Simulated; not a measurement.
# C (Diamond): a point defect seen from the nuclei (Fe on a C site), part 3 of 4

Wanted: the field gradients around Fe on a C site in C (Diamond), cell charge -2, before and after the neighbours move. The cell is a supercell built from a structure deposited in the COD. Planned: a single point, then a relaxation, then a check of n_extra_bands, then PBE+U.

DFT, PBE, plane-wave PAW, default files, scalar-relativistic, as far as a step names no other.

### 4 Settings changed: scf.n_extra_bands = 16

input.yaml: that of step 3 with these lines changed.

```diff
@@ -67,2 +67,3 @@
   occupations: { method: fermi_dirac, width: 0.01 }
+  n_extra_bands: 16
 hamiltonian:
@@ -75,4 +76 @@
   efg: { quadrupole_moments_barn: { Fe: 0.16 }, contact_densities: true }
-relax:
-  f_tol: 0.03
-  max_steps: 40
```

Launch:

```console
> dft run input.yaml --threads 1 --pin off --max-ram 3072MiB --backend cpu --events-out ev --progress --plain --runs-dir out
```

Log:

```text
Warning: the band count 131 (scf.n_extra_bands) hosts the net moment |M| = 4.0000 μB (N_el = 230) but caps the reachable moment at 2·n_bands − N_el = 32.0000 μB, below the 171 bands that the automatic rule leaves for it — a moment growing past the seed, or the majority channel's smearing tail, pins there with fewer empty majority states than that count leaves; raise or omit scf.n_extra_bands unless the cap is intended
Warning: RAYON_NUM_THREADS=1 ignored (pool sized by the plan → 1); use --threads N
scf.n_extra_bands = 16 over 115 filled bands (N_el = 230.0): the run solves 131 bands
[... 9 set-up lines as earlier in the session ...]
Crystal: 54 atoms, lattice volume = 306.280 Å³
Basis set: ecut = 420 eV, 5961 PW (Γ), exchange–correlation on 108×108×108 points (8 copies of the dense FFT grid, shifted against one another)
Bands: 131, of which v1, the nominal top of the filled ones, is band 115 counted from 1 (114 counted from 0)
[... 2 set-up lines as earlier in the session ...]
Magnetic group: BNS 216.74 (UNI 1576), of the structure as read, at distance tolerance 6.7e-5 Å
k-points: 4 of 27 (time reversal used)
[... 6 set-up lines as earlier in the session ...]
Starting moments: Σ|m| = 4 μB on 1 of 54 sites
[... 2 set-up lines as earlier in the session ...]
SCF iter   1: F=—  HF=-17734.263053 eV  |F-HF|=—  |Δ(HF+E_count)|=         —  Δρ=1.07e-1 (↑8.94e-2 ↓1.07e-1)  dr2=6.77e1  dr2_m=1.17e1  M=1.122 μB ∫|m|=1.146 μB  β_m=0.30  ethr=3.10e-3  ⟨swp⟩=6.0  Hψ=4689  notcnv=0  defer=6
Mixer restart at iter 1: flushing history
preconditioner: auto → Resta (q_TF=auto, 2.601 Å⁻¹)  ε∞=5.6  [insulator: Δε(μ)=0.048 eV  Ē_g=14.740 eV  σ=0.010 eV  W_gap=0.63  n_scr=88 (ndim 8)  ℏωp=31.6 eV  f_vac=0.000  D(μ)=10.82/eV (n_scr^D=64)  ε∞_Penn≈5.6]
spin=Collinear: Resta preconditioning applied to the charge; magnetization (m = ρ↑ − ρ↓) channel mixes plain (no charge-response kernel on spin).
SCF iter   2: F=—  HF=-17730.866042 eV  |F-HF|=—  |Δ(HF+E_count)|=    3.40e0  Δρ=8.62e-2 (↑7.42e-2 ↓8.62e-2)  dr2=3.41e1  dr2_m=1.01e1  M=0.083 μB ∫|m|=0.444 μB  β_m=0.62  ethr=3.10e-3  ⟨swp⟩=3.0  Hψ=1914  notcnv=0  defer=65
[... 8 lines left out ...]
SCF iter  11: F=—  HF=-17728.390638 eV  |F-HF|=—  |Δ(HF+E_count)|=   4.01e-8  Δρ=5.13e-6 (↑5.13e-6 ↓1.53e-6)  dr2=1.05e-7  dr2_m=1.13e-8  M=0.000 μB ∫|m|=0.000 μB  β_m=0.93  ethr=8.38e-11  ⟨swp⟩=3.0  Hψ=2046  notcnv=0  defer=72
SCF iter  12: F=—  HF=-17728.390638 eV  |F-HF|=—  |Δ(HF+E_count)|=   2.96e-9  Δρ=1.76e-6 (↑1.76e-6 ↓1.41e-6)  dr2=2.37e-8  dr2_m=2.15e-10  M=-0.000 μB ∫|m|=0.000 μB  β_m=0.92  ethr=4.57e-11  ⟨swp⟩=2.5  Hψ=1485  notcnv=0  defer=72
SCF iter  13: F=-17728.390638 eV  HF=-17728.390638 eV  |F-HF|=2.46e-8  |Δ(HF+E_count)|=   1.35e-9  Δρ=1.45e-6 (↑1.29e-6 ↓1.45e-6)  dr2=2.49e-8  dr2_m=4.90e-11  M=0.000 μB ∫|m|=0.000 μB  ethr=1.03e-11  ⟨swp⟩=11.6  Hψ=5294  notcnv=0
SCF 1 converged in 13 iterations: F = -17728.390638 eV  dr2 = 2.49e-8
WARN: the starting moments were not kept: the SCF closed with an absolute magnetisation of 1.3e-5 μB, where they sum to 4 μB in size (1 site). That is at most 0.1 of that sum. Measured as dr2_m measures the in/out step, that magnetisation stands 1.7e-11 eV from none, at or under the dr2_threshold of 1.0e-7 eV: it is no larger than a step whose dr2_m would equal this threshold. The system may hold no moment; this SCF shows only that its start led to no more than that. To try another start: raise the starting moments (crystal.atoms[].spin, magnetization.per_species, magnetization.initial_magnetization, or on a non-collinear deck that types none of these the spinor_matrix: blocks that start its atoms; where the total moment is fixed, keep their sum and leave initial_magnetization as it is; typed ones take the place of any that the run laid by itself, positive ones on a crystal's lanthanoids without a Hubbard term where scf.initial_density.shell_occupations: [] is typed) or, if the notice of its spin-set hold's release reads "site moments contracting" or "site moments show no strong build", lengthen the hold (scf.mixing.spin_hold: { on: { confirm: 4 } }). Each may lead to a state that holds a moment. A second SCF, from the converged charge density, with the starting moments and any scf.initial_density.shell_occupations laid on it anew, would have followed, and was not run: the deck does not ask for one (magnetization.retry_lost_moments is false, the default). To let it run, set magnetization.retry_lost_moments: true and run the deck again, where that key's refused combinations let it; where memory then withholds it, that run's warning says so.
SCF converged after 13 iterations
Magnetization: 0.0000 μB (115.0000 up, 115.0000 down)
Absolute magnetization: 0.0000 μB (∫|ρ↑−ρ↓|, with the PAW one-centre terms)
Spin contamination: 0.0000 ħ² per cell (⟨S²⟩ above its minimum at these occupations)
Per-site moments (μB) at R_I (Å): [(2.1197405098761045e-6, 0.6370830362294515), (-1.1904573378495925e-7, 0.6370830362294516), (-1.1904573374306379e-7, 0.6370830362294515), (-1.1904573364702293e-7, 0.6370830362294516), (-2.1772893916432214e-7, 0.637083036356868), (-1.1904573372116481e-7, 0.6370830362294515), (-1.190457336365396e-7, 0.6370830362294515), (-1.1904573372544902e-7, 0.6370830362294515), (-1.1428102007517346e-8, 0.6370830362294514), (-1.1904573370908947e-7, 0.6370830362294516), (-2.177289391736713e-7, 0.637083036356868), (-1.1904573366890696e-7, 0.6370830362294515), (-2.1772893920654956e-7, 0.637083036356868), (-2.17728939132742e-7, 0.637083036356868), (-7.855917200378626e-8, 0.63708303629316), (-1.1904573368486544e-7, 0.6370830362294515), (-7.855917196383315e-8, 0.63708303629316), (-7.85591720174852e-8, 0.6370830362931597), (-1.1904573369688662e-7, 0.6370830362294515), (-1.190457336786005e-7, 0.6370830362294515), (-1.1428101953204455e-8, 0.6370830362294514), (-1.1904573366758404e-7, 0.6370830362294515), (-7.855917198461907e-8, 0.63708303629316), (-7.855917195281089e-8, 0.6370830362931597), (-1.142810206181424e-8, 0.6370830362294514), (-7.855917200956729e-8, 0.6370830362931597), (-1.1428101953960883e-8, 0.6370830362294514), (-3.7600216107708305e-7, 0.6370830362294515), (2.4452250665215714e-7, 0.6370830362931599), (-3.7600216112640345e-7, 0.6370830362294515), (2.445225066126976e-7, 0.6370830362931599), (2.4452250666795595e-7, 0.6370830362931598), (8.531596748056321e-8, 0.6370830362294515), (-3.7600216117647856e-7, 0.6370830362294515), (8.531596747490113e-8, 0.6370830362294515), (8.531596746309908e-8, 0.6370830362294518), (2.445225066603497e-7, 0.6370830362931599), (2.4452250665637987e-7, 0.6370830362931598), (8.531596748564389e-8, 0.6370830362294515), (2.445225066476579e-7, 0.6370830362931598), (1.3264206721931203e-7, 0.6370830363568679), (1.3264206725577262e-7, 0.6370830363568682), (8.53159675085607e-8, 0.6370830362294514), (1.3264206719647886e-7, 0.6370830363568682), (8.531596740888512e-8, 0.6370830362294514), (-3.760021611387688e-7, 0.6370830362294515), (8.531596749825969e-8, 0.6370830362294515), (8.531596747129067e-8, 0.6370830362294518), (8.53159675502378e-8, 0.6370830362294514), (1.3264206725220775e-7, 0.6370830363568682), (8.531596745980812e-8, 0.6370830362294514), (8.531596746495769e-8, 0.6370830362294518), (8.531596744435946e-8, 0.6370830362294514), (-1.6312185206409042e-8, 0.6370830362294514)]
Free energy (F): -17728.390638 eV
Harris-Foulkes:  -17728.390638 eV  (|F-HF|=2.46e-8)
Internal energy: -17728.388352 eV  (E = F + TS)
E sigma→0 (E₀):  -17728.389495 eV
Entropy (-TS):   -0.002286 eV (-0.042 meV/atom)
Fermi energy:    17.933340 eV
--- Per-component energies (eV) ---
[... 15 lines left out ...]
--- Forces (eV/Å), atoms counted from 1 ---
  atom   1  Fe    -0.00000000     0.00000000     0.00000000
  atom   2  C      0.16673517     0.16673517     0.34193653
  atom   3  C     -0.16673517    -0.16673517     0.34193653
  atom   4  C      0.16673517     0.34193653     0.16673517
  atom   5  C     -0.09190595     0.09190595     0.09190595
  atom   6  C     -0.34193653    -0.16673517     0.16673517
[... 48 lines left out ...]
  max |Σ_I F_I| component: 2.23e-15 eV/Å
--- Stress (GPa, compression-positive) ---
       16.081380      -0.000000      -0.000000
        0.000000      16.081380       0.000000
        0.000000       0.000000      16.081380
  P = ⅓ Tr σ = 16.0814 GPa (160.814 kbar)
--- PAW observables at the nuclei: V_zz in 10²¹ V/m², potentials from the cell's mean, atoms counted from 1 ---
  atom   1  Fe V_zz =    +0.000000   η = 0.0000   by run symmetry: forbidden   C_q = +0.0000 MHz
            electrostatic potential = -3212.510214 V   contact ρ = 100616.747128 e/Å³   contact ρ_s (e/Å³): all electrons +0.000007, valence +0.000014
  atom   2  C  V_zz =    -0.680200   η = 0.2444   by run symmetry: allowed
            electrostatic potential = -419.961752 V   contact ρ = 866.766012 e/Å³   contact ρ_s (e/Å³): all electrons -0.000001, valence -0.000002
  atom   3  C  V_zz =    -0.680200   η = 0.2444   by run symmetry: allowed
            electrostatic potential = -419.961752 V   contact ρ = 866.766012 e/Å³   contact ρ_s (e/Å³): all electrons -0.000001, valence -0.000002
  atom   4  C  V_zz =    -0.680200   η = 0.2444   by run symmetry: allowed
            electrostatic potential = -419.961752 V   contact ρ = 866.766012 e/Å³   contact ρ_s (e/Å³): all electrons -0.000001, valence -0.000002
  atom   5  C  V_zz =    +0.215814   η = 0.0000   by run symmetry: allowed
            electrostatic potential = -419.535095 V   contact ρ = 866.472921 e/Å³   contact ρ_s (e/Å³): all electrons -0.000002, valence -0.000002
  atom   6  C  V_zz =    -0.680200   η = 0.2444   by run symmetry: allowed
            electrostatic potential = -419.961752 V   contact ρ = 866.766012 e/Å³   contact ρ_s (e/Å³): all electrons -0.000001, valence -0.000002
  atom   7  C  V_zz =    -0.680200   η = 0.2444   by run symmetry: allowed
            electrostatic potential = -419.961752 V   contact ρ = 866.766012 e/Å³   contact ρ_s (e/Å³): all electrons -0.000001, valence -0.000002
  atom   8  C  V_zz =    -0.680200   η = 0.2444   by run symmetry: allowed
            electrostatic potential = -419.961752 V   contact ρ = 866.766012 e/Å³   contact ρ_s (e/Å³): all electrons -0.000001, valence -0.000002
  atom   9  C  V_zz =    +0.154894   η = 0.0000   by run symmetry: allowed
            electrostatic potential = -419.433240 V   contact ρ = 866.425639 e/Å³   contact ρ_s (e/Å³): all electrons -0.000000, valence -0.000000
  atom  10  C  V_zz =    -0.680200   η = 0.2444   by run symmetry: allowed
            electrostatic potential = -419.961752 V   contact ρ = 866.766012 e/Å³   contact ρ_s (e/Å³): all electrons -0.000001, valence -0.000002
  atom  11  C  V_zz =    +0.215814   η = 0.0000   by run symmetry: allowed
            electrostatic potential = -419.535095 V   contact ρ = 866.472921 e/Å³   contact ρ_s (e/Å³): all electrons -0.000002, valence -0.000002
  atom  12  C  V_zz =    -0.680200   η = 0.2444   by run symmetry: allowed
            electrostatic potential = -419.961752 V   contact ρ = 866.766012 e/Å³   contact ρ_s (e/Å³): all electrons -0.000001, valence -0.000002
  atom  13  C  V_zz =    +0.215814   η = 0.0000   by run symmetry: allowed
            electrostatic potential = -419.535095 V   contact ρ = 866.472921 e/Å³   contact ρ_s (e/Å³): all electrons -0.000002, valence -0.000002
  atom  14  C  V_zz =    +0.215814   η = 0.0000   by run symmetry: allowed
            electrostatic potential = -419.535095 V   contact ρ = 866.472921 e/Å³   contact ρ_s (e/Å³): all electrons -0.000002, valence -0.000002
  atom  15  C  V_zz =    -0.128889   η = 0.6358   by run symmetry: allowed
            electrostatic potential = -419.353574 V   contact ρ = 866.375358 e/Å³   contact ρ_s (e/Å³): all electrons -0.000001, valence -0.000001
  atom  16  C  V_zz =    -0.680200   η = 0.2444   by run symmetry: allowed
            electrostatic potential = -419.961752 V   contact ρ = 866.766012 e/Å³   contact ρ_s (e/Å³): all electrons -0.000001, valence -0.000002
  atom  17  C  V_zz =    -0.128889   η = 0.6358   by run symmetry: allowed
            electrostatic potential = -419.353574 V   contact ρ = 866.375358 e/Å³   contact ρ_s (e/Å³): all electrons -0.000001, valence -0.000001
  atom  18  C  V_zz =    -0.128889   η = 0.6358   by run symmetry: allowed
            electrostatic potential = -419.353574 V   contact ρ = 866.375358 e/Å³   contact ρ_s (e/Å³): all electrons -0.000001, valence -0.000001
  atom  19  C  V_zz =    -0.680200   η = 0.2444   by run symmetry: allowed
            electrostatic potential = -419.961752 V   contact ρ = 866.766012 e/Å³   contact ρ_s (e/Å³): all electrons -0.000001, valence -0.000002
  atom  20  C  V_zz =    -0.680200   η = 0.2444   by run symmetry: allowed
            electrostatic potential = -419.961752 V   contact ρ = 866.766012 e/Å³   contact ρ_s (e/Å³): all electrons -0.000001, valence -0.000002
  atom  21  C  V_zz =    +0.154894   η = 0.0000   by run symmetry: allowed
            electrostatic potential = -419.433240 V   contact ρ = 866.425639 e/Å³   contact ρ_s (e/Å³): all electrons -0.000000, valence -0.000000
  atom  22  C  V_zz =    -0.680200   η = 0.2444   by run symmetry: allowed
            electrostatic potential = -419.961752 V   contact ρ = 866.766012 e/Å³   contact ρ_s (e/Å³): all electrons -0.000001, valence -0.000002
  atom  23  C  V_zz =    -0.128889   η = 0.6358   by run symmetry: allowed
            electrostatic potential = -419.353574 V   contact ρ = 866.375358 e/Å³   contact ρ_s (e/Å³): all electrons -0.000001, valence -0.000001
  atom  24  C  V_zz =    -0.128889   η = 0.6358   by run symmetry: allowed
            electrostatic potential = -419.353574 V   contact ρ = 866.375358 e/Å³   contact ρ_s (e/Å³): all electrons -0.000001, valence -0.000001
  atom  25  C  V_zz =    +0.154894   η = 0.0000   by run symmetry: allowed
            electrostatic potential = -419.433240 V   contact ρ = 866.425639 e/Å³   contact ρ_s (e/Å³): all electrons -0.000000, valence -0.000000
  atom  26  C  V_zz =    -0.128889   η = 0.6358   by run symmetry: allowed
            electrostatic potential = -419.353574 V   contact ρ = 866.375358 e/Å³   contact ρ_s (e/Å³): all electrons -0.000001, valence -0.000001
  atom  27  C  V_zz =    +0.154894   η = 0.0000   by run symmetry: allowed
            electrostatic potential = -419.433240 V   contact ρ = 866.425639 e/Å³   contact ρ_s (e/Å³): all electrons -0.000000, valence -0.000000
  atom  28  C  V_zz =    -3.887892   η = 0.0000   by run symmetry: allowed
            electrostatic potential = -421.529880 V   contact ρ = 867.533239 e/Å³   contact ρ_s (e/Å³): all electrons -0.000004, valence -0.000005
  atom  29  C  V_zz =    +0.365572   η = 0.0331   by run symmetry: allowed
            electrostatic potential = -419.824262 V   contact ρ = 866.645232 e/Å³   contact ρ_s (e/Å³): all electrons +0.000003, valence +0.000003
  atom  30  C  V_zz =    -3.887892   η = 0.0000   by run symmetry: allowed
            electrostatic potential = -421.529880 V   contact ρ = 867.533239 e/Å³   contact ρ_s (e/Å³): all electrons -0.000004, valence -0.000005
  atom  31  C  V_zz =    +0.365572   η = 0.0331   by run symmetry: allowed
            electrostatic potential = -419.824262 V   contact ρ = 866.645232 e/Å³   contact ρ_s (e/Å³): all electrons +0.000003, valence +0.000003
  atom  32  C  V_zz =    +0.365572   η = 0.0331   by run symmetry: allowed
            electrostatic potential = -419.824262 V   contact ρ = 866.645232 e/Å³   contact ρ_s (e/Å³): all electrons +0.000003, valence +0.000003
  atom  33  C  V_zz =    +0.261702   η = 0.2982   by run symmetry: allowed
            electrostatic potential = -419.585476 V   contact ρ = 866.505979 e/Å³   contact ρ_s (e/Å³): all electrons +0.000001, valence +0.000001
  atom  34  C  V_zz =    -3.887892   η = 0.0000   by run symmetry: allowed
            electrostatic potential = -421.529880 V   contact ρ = 867.533239 e/Å³   contact ρ_s (e/Å³): all electrons -0.000004, valence -0.000005
  atom  35  C  V_zz =    +0.261702   η = 0.2982   by run symmetry: allowed
            electrostatic potential = -419.585476 V   contact ρ = 866.505979 e/Å³   contact ρ_s (e/Å³): all electrons +0.000001, valence +0.000001
  atom  36  C  V_zz =    +0.261702   η = 0.2982   by run symmetry: allowed
            electrostatic potential = -419.585476 V   contact ρ = 866.505979 e/Å³   contact ρ_s (e/Å³): all electrons +0.000001, valence +0.000001
  atom  37  C  V_zz =    +0.365572   η = 0.0331   by run symmetry: allowed
            electrostatic potential = -419.824262 V   contact ρ = 866.645232 e/Å³   contact ρ_s (e/Å³): all electrons +0.000003, valence +0.000003
  atom  38  C  V_zz =    +0.365572   η = 0.0331   by run symmetry: allowed
            electrostatic potential = -419.824262 V   contact ρ = 866.645232 e/Å³   contact ρ_s (e/Å³): all electrons +0.000003, valence +0.000003
  atom  39  C  V_zz =    +0.261702   η = 0.2982   by run symmetry: allowed
            electrostatic potential = -419.585476 V   contact ρ = 866.505979 e/Å³   contact ρ_s (e/Å³): all electrons +0.000001, valence +0.000001
  atom  40  C  V_zz =    +0.365572   η = 0.0331   by run symmetry: allowed
            electrostatic potential = -419.824262 V   contact ρ = 866.645232 e/Å³   contact ρ_s (e/Å³): all electrons +0.000003, valence +0.000003
  atom  41  C  V_zz =    -0.091527   η = 0.0000   by run symmetry: allowed
            electrostatic potential = -419.344065 V   contact ρ = 866.452656 e/Å³   contact ρ_s (e/Å³): all electrons +0.000001, valence +0.000001
  atom  42  C  V_zz =    -0.091527   η = 0.0000   by run symmetry: allowed
            electrostatic potential = -419.344065 V   contact ρ = 866.452656 e/Å³   contact ρ_s (e/Å³): all electrons +0.000001, valence +0.000001
  atom  43  C  V_zz =    +0.261702   η = 0.2982   by run symmetry: allowed
            electrostatic potential = -419.585476 V   contact ρ = 866.505979 e/Å³   contact ρ_s (e/Å³): all electrons +0.000001, valence +0.000001
  atom  44  C  V_zz =    -0.091527   η = 0.0000   by run symmetry: allowed
            electrostatic potential = -419.344065 V   contact ρ = 866.452656 e/Å³   contact ρ_s (e/Å³): all electrons +0.000001, valence +0.000001
  atom  45  C  V_zz =    +0.261702   η = 0.2982   by run symmetry: allowed
            electrostatic potential = -419.585476 V   contact ρ = 866.505979 e/Å³   contact ρ_s (e/Å³): all electrons +0.000001, valence +0.000001
  atom  46  C  V_zz =    -3.887892   η = 0.0000   by run symmetry: allowed
            electrostatic potential = -421.529880 V   contact ρ = 867.533239 e/Å³   contact ρ_s (e/Å³): all electrons -0.000004, valence -0.000005
  atom  47  C  V_zz =    +0.261702   η = 0.2982   by run symmetry: allowed
            electrostatic potential = -419.585476 V   contact ρ = 866.505979 e/Å³   contact ρ_s (e/Å³): all electrons +0.000001, valence +0.000001
  atom  48  C  V_zz =    +0.261702   η = 0.2982   by run symmetry: allowed
            electrostatic potential = -419.585476 V   contact ρ = 866.505979 e/Å³   contact ρ_s (e/Å³): all electrons +0.000001, valence +0.000001
  atom  49  C  V_zz =    +0.261702   η = 0.2982   by run symmetry: allowed
            electrostatic potential = -419.585476 V   contact ρ = 866.505979 e/Å³   contact ρ_s (e/Å³): all electrons +0.000001, valence +0.000001
  atom  50  C  V_zz =    -0.091527   η = 0.0000   by run symmetry: allowed
            electrostatic potential = -419.344065 V   contact ρ = 866.452656 e/Å³   contact ρ_s (e/Å³): all electrons +0.000001, valence +0.000001
  atom  51  C  V_zz =    +0.261702   η = 0.2982   by run symmetry: allowed
            electrostatic potential = -419.585476 V   contact ρ = 866.505979 e/Å³   contact ρ_s (e/Å³): all electrons +0.000001, valence +0.000001
  atom  52  C  V_zz =    +0.261702   η = 0.2982   by run symmetry: allowed
            electrostatic potential = -419.585476 V   contact ρ = 866.505979 e/Å³   contact ρ_s (e/Å³): all electrons +0.000001, valence +0.000001
  atom  53  C  V_zz =    +0.261702   η = 0.2982   by run symmetry: allowed
            electrostatic potential = -419.585476 V   contact ρ = 866.505979 e/Å³   contact ρ_s (e/Å³): all electrons +0.000001, valence +0.000001
  atom  54  C  V_zz =    -0.000000   η = 0.0000   by run symmetry: forbidden
            electrostatic potential = -419.377868 V   contact ρ = 866.524392 e/Å³   contact ρ_s (e/Å³): all electrons -0.000000, valence -0.000000
--- Band table (eV; the first three rows and the last of 8) ---
[... 4 lines left out ...]
--- Löwdin populations: 54 sites ---
  site symbol       q [e]    m [muB]
[... 54 lines left out ...]
  spilling = 0.004322 (of n_electrons = 230.000000)
```

Run time: 59 s. Hardware: 1 thread of Intel Xeon Platinum 8559C (Emerald Rapids), shared host; peak memory 0.91 GiB.

State: no gap over 0.1 eV on the mesh, largest force 11.226 eV/Å, pressure 16.1 GPa.

Against step 2 (V_zz in 10²¹ V/m²):

| site | atoms | V_zz, PBE | V_zz, n_extra_bands 16 | η, PBE | η, n_extra_bands 16 |
| --- | --- | --- | --- | --- | --- |
| Fe | 1 | 0.00 | 0.00 | – | – |
| C28 | 28, 30, 34, … | -3.89 | -3.89 | 0.00 | 0.00 |
| C2 | 2, 3, 4, … | -0.68 | -0.68 | 0.24 | 0.24 |
| C33 | 33, 35, 36, … | 0.26 | 0.26 | 0.30 | 0.30 |
| C15 | 15, 17, 18, … | -0.13 | -0.13 | 0.64 | 0.64 |
| C29 | 29, 31, 32, … | 0.37 | 0.37 | 0.03 | 0.03 |
| C5 | 5, 11, 13, … | 0.22 | 0.22 | 0.00 | 0.00 |
| C9 | 9, 21, 25, … | 0.15 | 0.15 | 0.00 | 0.00 |
| C41 | 41, 42, 44, … | -0.092 | -0.092 | 0.00 | 0.00 |
| C54 | 54 | 0.00 | 0.00 | – | – |

The sizes of the gradients above 0.15 moved by less than 0.1 % at any site. The free energy stayed within 0.1 meV/atom.

(Continued in part 4 of 4.)
